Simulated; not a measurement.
**LiMg3 (Fm-3m): scan of the energy under strain from a Python script**

What does a strain cost in LiMg3 (Fm-3m)? The task is a scan of the energy under strain, for LiMg3 (Fm-3m).

All numbers are computed with an electronic-structure code, driven from Python. Level of theory: DFT LDA, plane waves, PAW.

## Step 1: The structure

It takes space group Fm-3m (No. 225, cubic). Conventional cell: a = 6.967 Å, b = 6.967 Å, c = 6.967 Å, α = 90.00°, β = 90.00°, γ = 90.00°. Li (site symmetry m-3m) is surrounded by 8 Mg at 3.02 Å. Mg (site symmetry m-3m) is surrounded by 8 Mg at 3.02 Å. Mg (site symmetry -43m) is surrounded by 4 Li at 3.02 Å and 4 Mg at 3.02 Å.

The script holds or builds the structure itself.

## Step 2: The script

File strain_limg3.py:

```python
"""Energy of LiMg3 under uniaxial strain, ions carried with the cell."""

import dft as az
import numpy as np
from tabulate import tabulate

vectors0 = np.array([
    [0.0, 3.48369, 3.48369],
    [3.48369, 0.0, 3.48369],
    [3.48369, 3.48369, 0.0],
])
sites = [
    ("Li", (0.5, 0.5, 0.5)),
    ("Mg", (0.0, 0.0, 0.0)),
    ("Mg", (0.25, 0.25, 0.25)),
    ("Mg", (0.75, 0.75, 0.75)),
]


def crystal_on(cell):
    crystal = az.Crystal(lattice=az.Lattice.of(cell))
    for symbol, position in sites:
        crystal = crystal.atom(symbol, position)
    return crystal

# clamped ions: the fractional positions stay as typed
values = np.linspace(-0.03, 0.03, 5)
energies = []
for d in values:
    strain = np.diag([0, 0, d])
    cell = vectors0 @ (np.eye(3) + strain)
    calc = (
        crystal_on(cell).calculation()
        .functional("LDA")
        .pseudopotentials("paw")
        .basis(34 * az.Ry)
        .occupations("gaussian", width=0.1)
        .kpoints(9, 9, 9)
    )
    rep = calc.run(threads=1).report
    energies.append(rep["free_energy_ev"] / len(sites))
    print(f"d = {d:+.4f}  F = {energies[-1]:.5f} eV/atom")
energies = np.array(energies)

print(tabulate(zip(values, 1000 * (energies - energies.min())), headers=["strain", "dE (meV/atom)"], floatfmt=".3f"))
curvature = 2 * np.polyfit(values, energies, 3)[1]
volume = abs(np.linalg.det(vectors0)) / len(sites)
print(f"d2E/dd2 over the volume: {curvature / volume * 160.21766:.1f} GPa")
```

## Step 3: The calls as engine input

The engine receives this input (first run):

```yaml
crystal:
  lattice:
    - [0.0, 3.48369, 3.3791793]
    - [3.48369, 0.0, 3.3791793]
    - [3.48369, 3.48369, 0.0]
  atoms:
    - { symbol: Li, position: [0.5, 0.5, 0.5] }
    - { symbol: Mg, position: [0.0, 0.0, 0.0] }
    - { symbol: Mg, position: [0.25, 0.25, 0.25] }
    - { symbol: Mg, position: [0.75, 0.75, 0.75] }
basis:
  ecutwfc: 462.593566181796
kpoints:
  mp_grid:
    grid: [9, 9, 9]
hamiltonian:
  xc: lda
  pseudopotentials:
    kind: paw
scf:
  occupations:
    method: gaussian
    width: 0.1
```

## Step 4: The run

Run with:

```
python strain_limg3.py
```

Standard output:

```text
d = -0.0300  F = -1476.65183 eV/atom
d = -0.0150  F = -1476.65088 eV/atom
d = +0.0000  F = -1476.64900 eV/atom
d = +0.0150  F = -1476.64629 eV/atom
d = +0.0300  F = -1476.64276 eV/atom
  strain    dE (meV/atom)
--------  ---------------
  -0.030            0.000
  -0.015            0.952
   0.000            2.832
   0.015            5.544
   0.030            9.079
d2E/dd2 over the volume: 28.9 GPa
```

Run time: 23 s. Hardware: 1 thread of Arm Neoverse V1, shared host; peak memory 0.45 GiB.

## Step 5: What changed from run to run

The engine's inputs for some of the other runs:

Run 2, against run 1:

```diff
@@ -3,2 +3,2 @@
-    - [0.0, 3.48369, 3.3791793]
-    - [3.48369, 0.0, 3.3791793]
+    - [0.0, 3.48369, 3.43143465]
+    - [3.48369, 0.0, 3.43143465]
```

Run 3, against run 1:

```diff
@@ -3,2 +3,2 @@
-    - [0.0, 3.48369, 3.3791793]
-    - [3.48369, 0.0, 3.3791793]
+    - [0.0, 3.48369, 3.48369]
+    - [3.48369, 0.0, 3.48369]
```

Run 5, against run 1:

```diff
@@ -3,2 +3,2 @@
-    - [0.0, 3.48369, 3.3791793]
-    - [3.48369, 0.0, 3.3791793]
+    - [0.0, 3.48369, 3.5882007000000002]
+    - [3.48369, 0.0, 3.5882007000000002]
```

## Step 6: Run by run

From the records of these 5 runs:

| run | strain | energy from run 1 (meV/atom) | SCF cycles | CPU time (s) |
| --- | --- | --- | --- | --- |
| 1 | -0.030 | 0.00 | 6 | 5 |
| 2 | -0.015 | 0.95 | 6 | 4.9 |
| 3 | 0.000 | 2.83 | 6 | 2.3 |
| 4 | 0.015 | 5.54 | 6 | 5 |
| 5 | 0.030 | 9.08 | 6 | 5.1 |

Energies are free energies F = E - TS of the smeared occupations. 

## Step 7: Results

| quantity | value |
| --- | --- |
| curvature under the strain | 28.9 GPa |
| runs compared | 5 |
| range of energy | 9.08 meV/atom |
| lowest point, strain | -0.030 |

What this shows: Against the unstrained cell the energy per atom changes by -2.83 meV at one end of the scan and +6.25 meV at the other, and its second derivative over the volume is 28.9 GPa. The lowest row is an end of the scan, as the cell stands under stress. Notes:
- The curvature belongs to this strain pattern and to the cell's stress; it equals a single elastic constant only for simple patterns.
- In a metal a curvature from energy changes of a few meV or less hangs on mesh and smearing, in size and even in sign.
- This cell is a computed structure, which may not be the phase found in nature.
- The ions keep their fractional positions (clamped ions).
